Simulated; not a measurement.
# TiAl3: tests of the settings, part 2 of 2

Aim, for TiAl3: see how the occupation rule and width moves the results.

DFT PBE, scalar-relativistic, plane waves, PAW. Earlier steps stand in the parts before.

### 9 Occupation rule and width: Methfessel–Paxton 0.2 eV

Input file input.yaml:

```yaml
crystal:
  lattice:
    - [2.839677, 0.0, 0.0]
    - [0.0, 4.681264, 0.0]
    - [0.0, 0.0, 4.900742]
  atoms:
    - { symbol: Ti, position: [0.0, 0.5, 0.165916] }
    - { symbol: Al, position: [0.5, 0.5, 0.667271] }
    - { symbol: Al, position: [0.5, 0.0, 0.330912] }
    - { symbol: Al, position: [0.0, 0.0, 0.8359] }
basis:
  ecutwfc: 420
kpoints:
  mp_grid: { grid: [14, 10, 10] }
hamiltonian:
  xc: pbe
scf:
  occupations: { method: methfessel_paxton, width: 0.2 }
output:
  forces: true
  stress: true
  eigenvalues: true
```

Run with:

```sh
dft run input.yaml --threads 1 --pin off --max-ram 2560MiB --backend cpu --events-out ev --progress --plain --runs-dir out
```

The log of the run, cut to the lines that bear on the results:

```text
[...]
SCF converged after 6 iterations
Stability not checked: this state was not tested for a lower state beside it, because cold or Methfessel-Paxton smearing, or corrected tetrahedra, fill the levels in a way that the test cannot read (fill_not_monotonic; see scf.lower_state_search)
Free energy (F): -4113.134153 eV
[...]
E sigma→0 (E₀):  -4113.134000 eV
Entropy (-TS):   -0.000615 eV (-0.154 meV/atom)
Fermi energy:    9.339015 eV
[...]
--- Forces (eV/Å), atoms counted from 1 ---
  atom   1  Ti     0.00000000     0.00000000    -0.04244256
  atom   2  Al     0.00000000     0.00000000    -0.00139258
  atom   3  Al     0.00000000     0.00000000     0.03141423
  atom   4  Al     0.00000000     0.00000000     0.01240263
[...]
--- Stress (GPa, compression-positive) ---
       -1.326438       0.000000       0.000000
        0.000000       0.540274       0.000000
        0.000000       0.000000       0.607335
  P = ⅓ Tr σ = -0.0596 GPa (-0.596 kbar)
--- Band table (eV; the first three rows and the last of 288) ---
  k-point 0: bands = ["-47.1481", "-23.4847", "-23.4744", "-23.1171", "-0.7730", "4.2817", "5.5220", "5.8693", "6.7220", "8.5830", "8.9735", "11.6913", "11.7519", "12.0587", "12.1419"]
[...]
```

Wall time 49 s (1 thread of AMD EPYC (Zen 3), shared host); peak memory 0.59 GiB.

Result: -1028.2835 eV/atom at zero smearing, pressure -0.06 GPa, largest force 0.042 eV/Å and no gap on the mesh.

### 10 Occupation rule and width: Methfessel–Paxton 0.3 eV

Changes to input.yaml since step 9:

```diff
@@ -17,3 +17,3 @@
 scf:
-  occupations: { method: methfessel_paxton, width: 0.2 }
+  occupations: { method: methfessel_paxton, width: 0.3 }
 output:
```

Run with:

```sh
dft run input.yaml --threads 1 --pin off --max-ram 2560MiB --backend cpu --events-out ev --progress --plain --runs-dir out
```

The log of the run, cut to the lines that bear on the results:

```text
[...]
SCF converged after 6 iterations
Stability not checked: this state was not tested for a lower state beside it, because cold or Methfessel-Paxton smearing, or corrected tetrahedra, fill the levels in a way that the test cannot read (fill_not_monotonic; see scf.lower_state_search)
Free energy (F): -4113.134855 eV
[...]
E sigma→0 (E₀):  -4113.134111 eV
Entropy (-TS):   -0.002975 eV (-0.744 meV/atom)
Fermi energy:    9.344893 eV
[...]
--- Forces (eV/Å), atoms counted from 1 ---
  atom   1  Ti     0.00000000     0.00000000    -0.04604463
  atom   2  Al     0.00000000     0.00000000     0.00259960
  atom   3  Al     0.00000000     0.00000000     0.03612554
  atom   4  Al     0.00000000     0.00000000     0.00730122
[...]
--- Stress (GPa, compression-positive) ---
       -1.229255       0.000000       0.000000
        0.000000       0.468927       0.000000
        0.000000       0.000000       0.587520
  P = ⅓ Tr σ = -0.0576 GPa (-0.576 kbar)
--- Band table (eV; the first three rows and the last of 288) ---
  k-point 0: bands = ["-47.1507", "-23.4857", "-23.4773", "-23.1209", "-0.7724", "4.2813", "5.5224", "5.8698", "6.7221", "8.5822", "8.9713", "11.6879", "11.7498", "12.0582", "12.1421"]
[...]
```

Run time: 51 s. Hardware: 1 thread of AMD EPYC (Zen 3), shared host; peak memory 0.59 GiB.

Read-out: -1028.2835 eV/atom at zero smearing, pressure -0.06 GPa, largest force 0.046 eV/Å and no gap on the mesh.

### 11 Occupation rule and width set to cold 0.05 eV

Changes to input.yaml since step 10:

```diff
@@ -17,3 +17,3 @@
 scf:
-  occupations: { method: methfessel_paxton, width: 0.3 }
+  occupations: { method: cold, width: 0.05 }
 output:
```

Run with:

```sh
dft run input.yaml --threads 1 --pin off --max-ram 2560MiB --backend cpu --events-out ev --progress --plain --runs-dir out
```

The log of the run, cut to the lines that bear on the results:

```text
Warning: RAYON_NUM_THREADS=1 ignored (pool sized by the plan → 1); use --threads N
[...]
[... 4 set-up lines as earlier in the session ...]
[...]
Crystal: 4 atoms, lattice volume = 65.147 Å³
Basis set: ecut = 420 eV, 1279 PW (Γ), exchange–correlation on 40×64×72 points (8 copies of the dense FFT grid, shifted against one another)
Bands: 15, of which v1, the nominal top of the filled ones, is band 11 counted from 1 (10 counted from 0)
[... 2 set-up lines as earlier in the session ...]
k-points: 288 of 1400 (time reversal used)
[...]
Free energy (F): -4113.134401 eV
[...]
E sigma→0 (E₀):  -4113.134568 eV
Entropy (-TS):   0.000501 eV (0.125 meV/atom)
Fermi energy:    9.342368 eV
[...]
--- Forces (eV/Å), atoms counted from 1 ---
  atom   1  Ti     0.00000000     0.00000000    -0.04469619
  atom   2  Al     0.00000000     0.00000000    -0.00239210
  atom   3  Al     0.00000000     0.00000000     0.02584063
  atom   4  Al     0.00000000     0.00000000     0.02122847
[...]
--- Stress (GPa, compression-positive) ---
       -1.524599       0.000000       0.000000
        0.000000       0.672679       0.000000
        0.000000       0.000000       0.668033
  P = ⅓ Tr σ = -0.0613 GPa (-0.613 kbar)
--- Band table (eV; the first three rows and the last of 288) ---
  k-point 0: bands = ["-47.1438", "-23.4798", "-23.4721", "-23.1118", "-0.7736", "4.2823", "5.5217", "5.8685", "6.7219", "8.5844", "8.9762", "11.6945", "11.7571", "12.0588", "12.1425"]
[...]
```

Wall time 50 s (1 thread of AMD EPYC (Zen 3), shared host); peak memory 0.59 GiB.

Result: -1028.2836 eV/atom at zero smearing, pressure -0.06 GPa, largest force 0.045 eV/Å and no gap on the mesh.

### 12 Occupation rule and width: cold 0.1 eV

Changes to input.yaml since step 11:

```diff
@@ -17,3 +17,3 @@
 scf:
-  occupations: { method: cold, width: 0.05 }
+  occupations: { method: cold, width: 0.1 }
 output:
```

Run with:

```sh
dft run input.yaml --threads 1 --pin off --max-ram 2560MiB --backend cpu --events-out ev --progress --plain --runs-dir out
```

The log of the run, cut to the lines that bear on the results:

```text
Warning: RAYON_NUM_THREADS=1 ignored (pool sized by the plan → 1); use --threads N
[...]
[... 4 set-up lines as earlier in the session ...]
[...]
Crystal: 4 atoms, lattice volume = 65.147 Å³
Basis set: ecut = 420 eV, 1279 PW (Γ), exchange–correlation on 40×64×72 points (8 copies of the dense FFT grid, shifted against one another)
Bands: 15, of which v1, the nominal top of the filled ones, is band 11 counted from 1 (10 counted from 0)
[... 2 set-up lines as earlier in the session ...]
k-points: 288 of 1400 (time reversal used)
[...]
Free energy (F): -4113.133772 eV
[...]
E sigma→0 (E₀):  -4113.134379 eV
Entropy (-TS):   0.001822 eV (0.455 meV/atom)
Fermi energy:    9.340340 eV
[...]
--- Forces (eV/Å), atoms counted from 1 ---
  atom   1  Ti     0.00000000     0.00000000    -0.04439427
  atom   2  Al     0.00000000     0.00000000    -0.00217360
  atom   3  Al     0.00000000     0.00000000     0.02870263
  atom   4  Al     0.00000000     0.00000000     0.01784675
[...]
--- Stress (GPa, compression-positive) ---
       -1.496615       0.000000       0.000000
        0.000000       0.667627       0.000000
        0.000000       0.000000       0.645780
  P = ⅓ Tr σ = -0.0611 GPa (-0.611 kbar)
--- Band table (eV; the first three rows and the last of 288) ---
  k-point 0: bands = ["-47.1459", "-23.4829", "-23.4725", "-23.1142", "-0.7734", "4.2820", "5.5218", "5.8688", "6.7219", "8.5836", "8.9751", "11.6937", "11.7542", "12.0591", "12.1419"]
[...]
```

It took 48 s on 1 thread of AMD EPYC (Zen 3), shared host; peak memory 0.59 GiB.

This run gives -1028.2836 eV/atom at zero smearing, pressure -0.06 GPa, largest force 0.044 eV/Å and no gap on the mesh.

### 13 Occupation rule and width: cold 0.3 eV

Changes to input.yaml since step 12:

```diff
@@ -17,3 +17,3 @@
 scf:
-  occupations: { method: cold, width: 0.1 }
+  occupations: { method: cold, width: 0.3 }
 output:
```

Run with:

```sh
dft run input.yaml --threads 1 --pin off --max-ram 2560MiB --backend cpu --events-out ev --progress --plain --runs-dir out
```

The log of the run, cut to the lines that bear on the results:

```text
Warning: RAYON_NUM_THREADS=1 ignored (pool sized by the plan → 1); use --threads N
[...]
[... 4 set-up lines as earlier in the session ...]
[...]
Crystal: 4 atoms, lattice volume = 65.147 Å³
Basis set: ecut = 420 eV, 1279 PW (Γ), exchange–correlation on 40×64×72 points (8 copies of the dense FFT grid, shifted against one another)
Bands: 15, of which v1, the nominal top of the filled ones, is band 11 counted from 1 (10 counted from 0)
[... 2 set-up lines as earlier in the session ...]
k-points: 288 of 1400 (time reversal used)
[...]
Free energy (F): -4113.127142 eV
[...]
E sigma→0 (E₀):  -4113.130046 eV
Entropy (-TS):   0.008711 eV (2.178 meV/atom)
Fermi energy:    9.349876 eV
[...]
--- Forces (eV/Å), atoms counted from 1 ---
  atom   1  Ti     0.00000000     0.00000000    -0.04573755
  atom   2  Al     0.00000000     0.00000000     0.00278654
  atom   3  Al     0.00000000     0.00000000     0.03648615
  atom   4  Al     0.00000000     0.00000000     0.00644365
[...]
--- Stress (GPa, compression-positive) ---
       -1.064210       0.000000       0.000000
        0.000000       0.324320       0.000000
        0.000000       0.000000       0.571656
  P = ⅓ Tr σ = -0.0561 GPa (-0.561 kbar)
--- Band table (eV; the first three rows and the last of 288) ---
  k-point 0: bands = ["-47.1607", "-23.4956", "-23.4831", "-23.1340", "-0.7716", "4.2818", "5.5231", "5.8707", "6.7206", "8.5797", "8.9644", "11.6800", "11.7390", "12.0581", "12.1415"]
[...]
```

It took 46 s on 1 thread of AMD EPYC (Zen 3), shared host; peak memory 0.59 GiB.

Result: -1028.2825 eV/atom at zero smearing, pressure -0.06 GPa, largest force 0.046 eV/Å and no gap on the mesh.

### 14 Occupation rule and width: tetrahedron

Changes to input.yaml since step 13:

```diff
@@ -17,3 +17,3 @@
 scf:
-  occupations: { method: cold, width: 0.3 }
+  occupations: { method: tetrahedron }
 output:
```

Run with:

```sh
dft run input.yaml --threads 1 --pin off --max-ram 2560MiB --backend cpu --events-out ev --progress --plain --runs-dir out
```

The log of the run, cut to the lines that bear on the results:

```text
Warning: output.forces, output.stress, relax.cell or npt_langevin: where a Kohn–Sham band that disperses or a degenerate level is filled in part under the method tetrahedron, the forces or the stress that this run publishes need not agree with its energy (scf.occupations.method in the [...]
Warning: RAYON_NUM_THREADS=1 ignored (pool sized by the plan → 1); use --threads N
[...]
[... 4 set-up lines as earlier in the session ...]
[...]
Crystal: 4 atoms, lattice volume = 65.147 Å³
Basis set: ecut = 420 eV, 1279 PW (Γ), exchange–correlation on 40×64×72 points (8 copies of the dense FFT grid, shifted against one another)
Bands: 15, of which v1, the nominal top of the filled ones, is band 11 counted from 1 (10 counted from 0)
[... 2 set-up lines as earlier in the session ...]
[...]
SCF converged after 6 iterations
Stability not checked: this state was not tested for a lower state beside it, because cold or Methfessel-Paxton smearing, or corrected tetrahedra, fill the levels in a way that the test cannot read (fill_not_monotonic; see scf.lower_state_search)
Free energy (F): -4113.134850 eV
[...]
E sigma→0 (E₀):  -4113.134850 eV
Entropy (-TS):   -0.000020 eV (-0.005 meV/atom)
Fermi energy:    9.312683 eV
[...]
--- Forces (eV/Å), atoms counted from 1 ---
  atom   1  Ti     0.00000000     0.00000000    -0.04294445
  atom   2  Al     0.00000000     0.00000000     0.00719342
  atom   3  Al     0.00000000     0.00000000     0.03760947
  atom   4  Al     0.00000000     0.00000000    -0.00191411
[...]
--- Stress (GPa, compression-positive) ---
       -1.117824       0.000000       0.000000
        0.000000       0.363763       0.000000
        0.000000       0.000000       0.525878
  P = ⅓ Tr σ = -0.0761 GPa (-0.761 kbar)
--- Band table (eV; the first three rows and the last of 288) ---
  k-point 0: bands = ["-47.1523", "-23.4901", "-23.4752", "-23.1232", "-0.7724", "4.2810", "5.5227", "5.8700", "6.7221", "8.5819", "8.9706", "11.6885", "11.7460", "12.0588", "12.1412"]
[...]
```

Wall time 48 s (1 thread of AMD EPYC (Zen 3), shared host); peak memory 0.59 GiB.

Read-out: -1028.2837 eV/atom at zero smearing, pressure -0.08 GPa, largest force 0.043 eV/Å and no gap on the mesh. The log warns that forces and stress under tetrahedra may miss the energy's slope.

### 15 The sweep of the occupation rule and width side by side

ΔE: energy per atom at zero smearing, less that of the base run (14×10×10 mesh through Γ, Gaussian smearing of 0.1 eV). Pressure is positive in compression.

```tsv
rule, width (eV)	ΔE (meV/atom)	ΔF, free energy (meV/atom)	pressure (GPa)	largest change of a force component (eV/Å)	SCF cycles	CPU time
Gaussian 0.1	0.00	0.00	-0.05	0.000	6	64 s
Gaussian 0.02	-0.13	1.58	-0.06	0.009	6	46 s
Gaussian 0.05	-0.07	1.29	-0.06	0.004	6	47 s
Gaussian 0.2	-0.07	-5.25	0.00	0.009	6	46 s
Fermi–Dirac 0.02	-0.07	1.26	-0.06	0.005	6	62 s
Methfessel–Paxton 0.01	-0.13	1.62	-0.07	0.013	6	45 s
Methfessel–Paxton 0.1	-0.01	1.76	-0.06	0.004	6	46 s
Methfessel–Paxton 0.2	0.05	1.77	-0.06	0.003	6	47 s
Methfessel–Paxton 0.3	0.02	1.59	-0.06	0.006	6	48 s
cold 0.05	-0.09	1.70	-0.06	0.008	6	47 s
cold 0.1	-0.04	1.86	-0.06	0.004	6	46 s
cold 0.3	1.04	3.52	-0.06	0.007	6	46 s
tetrahedron	-0.16	1.59	-0.08	0.015	6	48 s
```

Times: CPU seconds on a shared machine, a rough guide.

### 16 What came out

The summary covers parts 1 to 2.

| quantity | value |
| --- | --- |
| largest energy shift, occupation rule and width | 1.04 meV/atom at cold 0.3 |

**Reading.** The free energy moves by up to 5.25 meV/atom (Gaussian 0.2), the energy extrapolated to zero width by up to 1.04. For the widths that shift F most, the extrapolation takes out most of the shift. In a metal, forces and stress under tetrahedra need not match the slope of their energy.
